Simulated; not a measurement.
**Cu: one atom moved over a plane**

The task, for Cu: map the energy of atom 1 (Cu) over a plane.

Program: an electronic-structure code. Level of theory: DFT PBEsol, scalar-relativistic, plane waves, PAW. These are calculated values, not measurements.

**1. Starting point**

The structure is hexagonal, space group P6_3/mmc (No. 194). Conventional cell: a = 2.534 Å, b = 2.534 Å, c = 4.113 Å, α = 90.00°, β = 90.00°, γ = 120.00°. Around Cu (site symmetry -6m2) lie 12 Cu at 2.52 to 2.53 Å.

Structure file:

```
CELL_PARAMETERS angstrom
2.53410 0.00000 0.00000
-1.26705 2.19459 0.00000
0.00000 0.00000 4.11257
ATOMIC_POSITIONS crystal
Cu 0.33333 0.66667 0.25000
Cu 0.66667 0.33333 0.75000
```

It goes back to an entry of the Materials Project, which need not be the stable form.

No relaxation comes first: the listed cell is the starting point.

**2. Zero of energy**

The reference gives a free energy of -13177.5302 eV, pressure -1.59 GPa, largest force 0.000 eV/Å and gap on the mesh none (metal). It was computed beforehand with the settings of the runs below.

**3. Next: one atom moved over a plane**

Atom 1 (Cu) is moved by p along (1.000, 0.000, 0.000) and q along (0.000, 1.000, 0.000) (Å), all else fixed; its images in the other cells move with it. Points alike by symmetry are run once.

**4. At p = -0.450, q = -0.450**

File input.yaml:

```yaml
crystal:
  lattice:
    - [2.5340966698, 0.0, 0.0]
    - [-1.2670483349, 2.1945920917, 0.0]
    - [0.0, 0.0, 4.112571]
  atoms:
    - { symbol: Cu, position: [0.0532305142, 0.4616171717, 0.25] }
    - { symbol: Cu, position: [0.6666666667, 0.3333333333, 0.75] }
basis:
  ecutwfc: 420
kpoints:
  mp_grid: { grid: [24, 24, 12] }
hamiltonian:
  xc: pbesol
scf:
  occupations: { method: gaussian, width: 0.15 }
output:
  forces: true
  stress: true
  eigenvalues: true
```

The run is started by

```
$ dft run input.yaml --threads 1 --pin off --max-ram 2560MiB --backend cpu --events-out ev --progress --plain --runs-dir out
```

The log of the run, cut to the lines that bear on the results:

```text
Warning: RAYON_NUM_THREADS=1 ignored (pool sized by the plan → 1); use --threads N
[...]
Pseudopotentials: kind: paw
Pseudopotential: Cu, paw, valence charge 19, recommended cutoff 420 eV (normal), Cu.paw
Functional definition: PBEsol
[...]
Crystal: 2 atoms, lattice volume = 22.871 Å³
Basis set: ecut = 420 eV, 451 PW (Γ), exchange–correlation on 36×36×60 points (8 copies of the dense FFT grid, shifted against one another)
Bands: 23, of which v1, the nominal top of the filled ones, is band 19 counted from 1 (18 counted from 0)
Symmetry: 4 space group operations
Space group: P21/m (ITA 11), of the structure as read, at distance tolerance 2.8e-5 Å
k-points: 2030 of 6912
[...]
SCF iter   1: F=—  HF=-13177.158420 eV  |F-HF|=—  |Δ(HF+E_count)|=         —  Δρ=2.06e-2  dr2=4.99e-2  ethr=1.77e-3  ⟨swp⟩=4.9  Hψ=170416  notcnv=0
[...]
SCF iter   6: F=-13177.146810 eV  HF=-13177.146810 eV  |F-HF|=1.46e-11  |Δ(HF+E_count)|=   1.78e-9  Δρ=4.37e-7  dr2=2.83e-11  ethr=1.29e-11  ⟨swp⟩=2.4  Hψ=172650  notcnv=0
[...]
SCF converged after 6 iterations
Free energy (F): -13177.146810 eV
[...]
E sigma→0 (E₀):  -13177.143673 eV
Entropy (-TS):   -0.006274 eV (-3.137 meV/atom)
Fermi energy:    17.269778 eV
[...]
--- Forces (eV/Å), atoms counted from 1 ---
  atom   1  Cu     1.24025473     0.45944541     0.00000000
  atom   2  Cu    -1.24025473    -0.45944541     0.00000000
[...]
--- Stress (GPa, compression-positive) ---
        1.181401       2.764967       0.000000
        2.764967      -8.041197       0.000000
        0.000000       0.000000      23.726140
  P = ⅓ Tr σ = 5.6221 GPa (56.221 kbar)
--- Band table (eV; the first three rows and the last of 2030) ---
  k-point 0: bands = ["-95.0760", "-95.0428", "-52.7468", "-52.5538", "-52.5276", "-52.5104", "-52.5004", "-52.4825", "7.6115", "12.2047", "13.4749", "14.2694", "14.3148", "14.4536", "14.5576", "14.5707", "14.8064", "15.4912", "15.5063", "16.2104", "21.3899", "38.5154", "38.6514"]
[...]
```

Wall time 90 s (1 thread of Intel Xeon at 2.50GHz (Skylake/Cascade Lake), shared host); peak memory 1.1 GiB.

**5. p = -0.450, q = 0.000**

Edit input.yaml of step 4 so:

```diff
@@ -6,3 +6,3 @@
   atoms:
-    - { symbol: Cu, position: [0.0532305142, 0.4616171717, 0.25] }
+    - { symbol: Cu, position: [0.1557552617, 0.6666666667, 0.25] }
     - { symbol: Cu, position: [0.6666666667, 0.3333333333, 0.75] }
```

The run is started by

```
$ dft run input.yaml --threads 1 --pin off --max-ram 2560MiB --backend cpu --events-out ev --progress --plain --runs-dir out
```

The log of the run, cut to the lines that bear on the results:

```text
Warning: RAYON_NUM_THREADS=1 ignored (pool sized by the plan → 1); use --threads N
[...]
[... 3 set-up lines as earlier in the session ...]
[...]
Crystal: 2 atoms, lattice volume = 22.871 Å³
Basis set: ecut = 420 eV, 451 PW (Γ), exchange–correlation on 36×36×60 points (8 copies of the dense FFT grid, shifted against one another)
Bands: 23, of which v1, the nominal top of the filled ones, is band 19 counted from 1 (18 counted from 0)
[... 2 set-up lines as earlier in the session ...]
k-points: 2030 of 6912
[...]
SCF iter   1: F=—  HF=-13177.398385 eV  |F-HF|=—  |Δ(HF+E_count)|=         —  Δρ=2.15e-2  dr2=5.48e-2  ethr=1.77e-3  ⟨swp⟩=4.9  Hψ=171312  notcnv=0
[...]
SCF iter   6: F=-13177.385896 eV  HF=-13177.385896 eV  |F-HF|=2.91e-11  |Δ(HF+E_count)|=   5.56e-9  Δρ=4.18e-7  dr2=2.84e-11  ethr=1.05e-11  ⟨swp⟩=2.5  Hψ=167856  notcnv=0
[...]
SCF converged after 6 iterations
Free energy (F): -13177.385896 eV
[...]
E sigma→0 (E₀):  -13177.382600 eV
Entropy (-TS):   -0.006591 eV (-3.296 meV/atom)
Fermi energy:    17.277600 eV
[...]
--- Forces (eV/Å), atoms counted from 1 ---
  atom   1  Cu     0.60167826     0.40348319     0.00000000
  atom   2  Cu    -0.60167826    -0.40348319     0.00000000
[...]
--- Stress (GPa, compression-positive) ---
       -3.507755       5.138498       0.000000
        5.138498      -1.564394       0.000000
        0.000000       0.000000       8.665834
  P = ⅓ Tr σ = 1.1979 GPa (11.979 kbar)
--- Band table (eV; the first three rows and the last of 2030) ---
  k-point 0: bands = ["-95.0575", "-95.0349", "-52.6729", "-52.5522", "-52.5169", "-52.5067", "-52.4923", "-52.4858", "7.5985", "12.0513", "13.7673", "14.1853", "14.4076", "14.4152", "14.4439", "14.6395", "15.0500", "15.3054", "15.7837", "16.1820", "21.3179", "38.1329", "38.8879"]
[...]
```

Wall time 100 s (1 thread of Intel Xeon at 2.50GHz (Skylake/Cascade Lake), shared host); peak memory 1.1 GiB.

**6. At p = -0.450, q = 0.450**

Edit input.yaml of step 5 so:

```diff
@@ -6,3 +6,3 @@
   atoms:
-    - { symbol: Cu, position: [0.1557552617, 0.6666666667, 0.25] }
+    - { symbol: Cu, position: [0.2582800092, 0.8717161616, 0.25] }
     - { symbol: Cu, position: [0.6666666667, 0.3333333333, 0.75] }
```

The run is started by

```
$ dft run input.yaml --threads 1 --pin off --max-ram 2560MiB --backend cpu --events-out ev --progress --plain --runs-dir out
```

The log of the run, cut to the lines that bear on the results:

```text
Warning: RAYON_NUM_THREADS=1 ignored (pool sized by the plan → 1); use --threads N
[...]
[... 3 set-up lines as earlier in the session ...]
[...]
Crystal: 2 atoms, lattice volume = 22.871 Å³
Basis set: ecut = 420 eV, 451 PW (Γ), exchange–correlation on 36×36×60 points (8 copies of the dense FFT grid, shifted against one another)
Bands: 23, of which v1, the nominal top of the filled ones, is band 19 counted from 1 (18 counted from 0)
[... 2 set-up lines as earlier in the session ...]
k-points: 2030 of 6912
[...]
SCF iter   1: F=—  HF=-13177.383446 eV  |F-HF|=—  |Δ(HF+E_count)|=         —  Δρ=2.15e-2  dr2=5.45e-2  ethr=1.77e-3  ⟨swp⟩=5.0  Hψ=171028  notcnv=0
[...]
SCF iter   6: F=-13177.371016 eV  HF=-13177.371016 eV  |F-HF|=2.18e-11  |Δ(HF+E_count)|=   5.86e-9  Δρ=3.59e-7  dr2=2.07e-11  ethr=1.32e-11  ⟨swp⟩=2.2  Hψ=159501  notcnv=0
[...]
SCF converged after 6 iterations
Free energy (F): -13177.371016 eV
[...]
E sigma→0 (E₀):  -13177.367477 eV
Entropy (-TS):   -0.007077 eV (-3.538 meV/atom)
Fermi energy:    17.280674 eV
[...]
--- Forces (eV/Å), atoms counted from 1 ---
  atom   1  Cu    -0.17195472    -0.54842191     0.00000000
  atom   2  Cu     0.17195472     0.54842191     0.00000000
[...]
--- Stress (GPa, compression-positive) ---
       -6.331790       5.705686       0.000000
        5.705686       1.294207       0.000000
        0.000000       0.000000       9.558305
  P = ⅓ Tr σ = 1.5069 GPa (15.069 kbar)
--- Band table (eV; the first three rows and the last of 2030) ---
  k-point 0: bands = ["-95.0622", "-95.0392", "-52.6826", "-52.5632", "-52.5222", "-52.5131", "-52.4926", "-52.4801", "7.5987", "12.0316", "13.6304", "14.1382", "14.2832", "14.4984", "14.5716", "14.6300", "14.9254", "15.4584", "15.8857", "16.1768", "21.3261", "38.1304", "38.2144"]
[...]
```

It took 96 s on 1 thread of Intel Xeon at 2.50GHz (Skylake/Cascade Lake), shared host; peak memory 1.1 GiB.

**7. At p = 0.000, q = -0.450**

Edit input.yaml of step 6 so:

```diff
@@ -6,3 +6,3 @@
   atoms:
-    - { symbol: Cu, position: [0.2582800092, 0.8717161616, 0.25] }
+    - { symbol: Cu, position: [0.2308085859, 0.4616171717, 0.25] }
     - { symbol: Cu, position: [0.6666666667, 0.3333333333, 0.75] }
@@ -20 +20,5 @@
   eigenvalues: true
+  write_density: true
+  write_potential: true
+  elf: true
+  volumetric_format: npy
```

The run is started by

```
$ dft run input.yaml --threads 1 --pin off --max-ram 2560MiB --backend cpu --events-out ev --progress --plain --runs-dir out
```

The log of the run, cut to the lines that bear on the results:

```text
[...]
SCF converged after 6 iterations
Free energy (F): -13177.446135 eV
[...]
E sigma→0 (E₀):  -13177.442686 eV
Entropy (-TS):   -0.006898 eV (-3.449 meV/atom)
Fermi energy:    17.280288 eV
[...]
--- Forces (eV/Å), atoms counted from 1 ---
  atom   1  Cu     0.00000000     0.22398193     0.00000000
  atom   2  Cu     0.00000000    -0.22398193     0.00000000
[...]
--- Stress (GPa, compression-positive) ---
        3.482753       0.000000       0.000000
        0.000000      -8.186510       0.000000
        0.000000       0.000000       4.917905
  P = ⅓ Tr σ = 0.0714 GPa (0.714 kbar)
--- Band table (eV; the first three rows and the last of 1099) ---
  k-point 0: bands = ["-95.0543", "-95.0344", "-52.6565", "-52.5553", "-52.5157", "-52.5080", "-52.4907", "-52.4850", "7.5948", "12.0036", "13.7758", "14.1394", "14.3174", "14.4410", "14.6018", "14.6064", "15.0681", "15.3143", "15.9012", "16.1713", "21.3022", "38.1615", "38.4663"]
[...]
```

Run time: 53 s. Hardware: 1 thread of Intel Xeon at 2.50GHz (Skylake/Cascade Lake), shared host; peak memory 0.71 GiB.

Axes a, b and c in the maps are those of this run's conventional cell (a, b, c = 2.534, 4.389, 4.113 Å).

Density in a lattice plane of the grid's cell (edges 4.39 and 4.11 Å, at 0.000 of the third edge), which holds Cu.

Ten even steps from ' ' (0.16 e/Å³) to '@' (55.29 e/Å³):
```
                                                
                                                
                            ..--==--..          
                            --##@@##--..        
                            --##@@##--..        
                            ..--==--..          
                                ..              
                                                
                                                
                                                
                                                
        ::--==::..                              
      ..++@@@@++::                              
      ..++@@@@++::                              
        ::----::..                              
                                                
                                                
                                                
```
Columns run along the first of these edges and rows up along the second, over one cell in 24 and 18 even steps from the bottom left corner. Atoms in the plane (fractional): Cu at (0.23, 0.25), Cu at (0.67, 0.75).

ELF in the same plane.

Ten even steps from ' ' (0.16) to '@' (0.89):
```
......................                        ..
....................          ......          ..
....................      ..::++**++::..      ..
....................      ..++%%@@%%++::      ..
....................      ..++%%@@%%++::      ..
....................      ..::++**++::..      ..
....................          ......          ..
......................                        ..
..                                          ....
                        ........................
        ........        ......................  
      ..==++++==::        ....................  
      --##@@@@##--..      ....................  
      --##@@@@##--..      ....................  
      ..==++++==::        ....................  
        ........        ......................  
                        ........................
..                                          ....
```
Columns run along the first of these edges and rows up along the second, over one cell in 24 and 18 even steps from the bottom left corner. Atoms in the plane (fractional): Cu at (0.23, 0.25), Cu at (0.67, 0.75).

Both are smooth fields of the valence electrons: close to the nuclei they are not physical.

(Continued in part 2 of 2.)
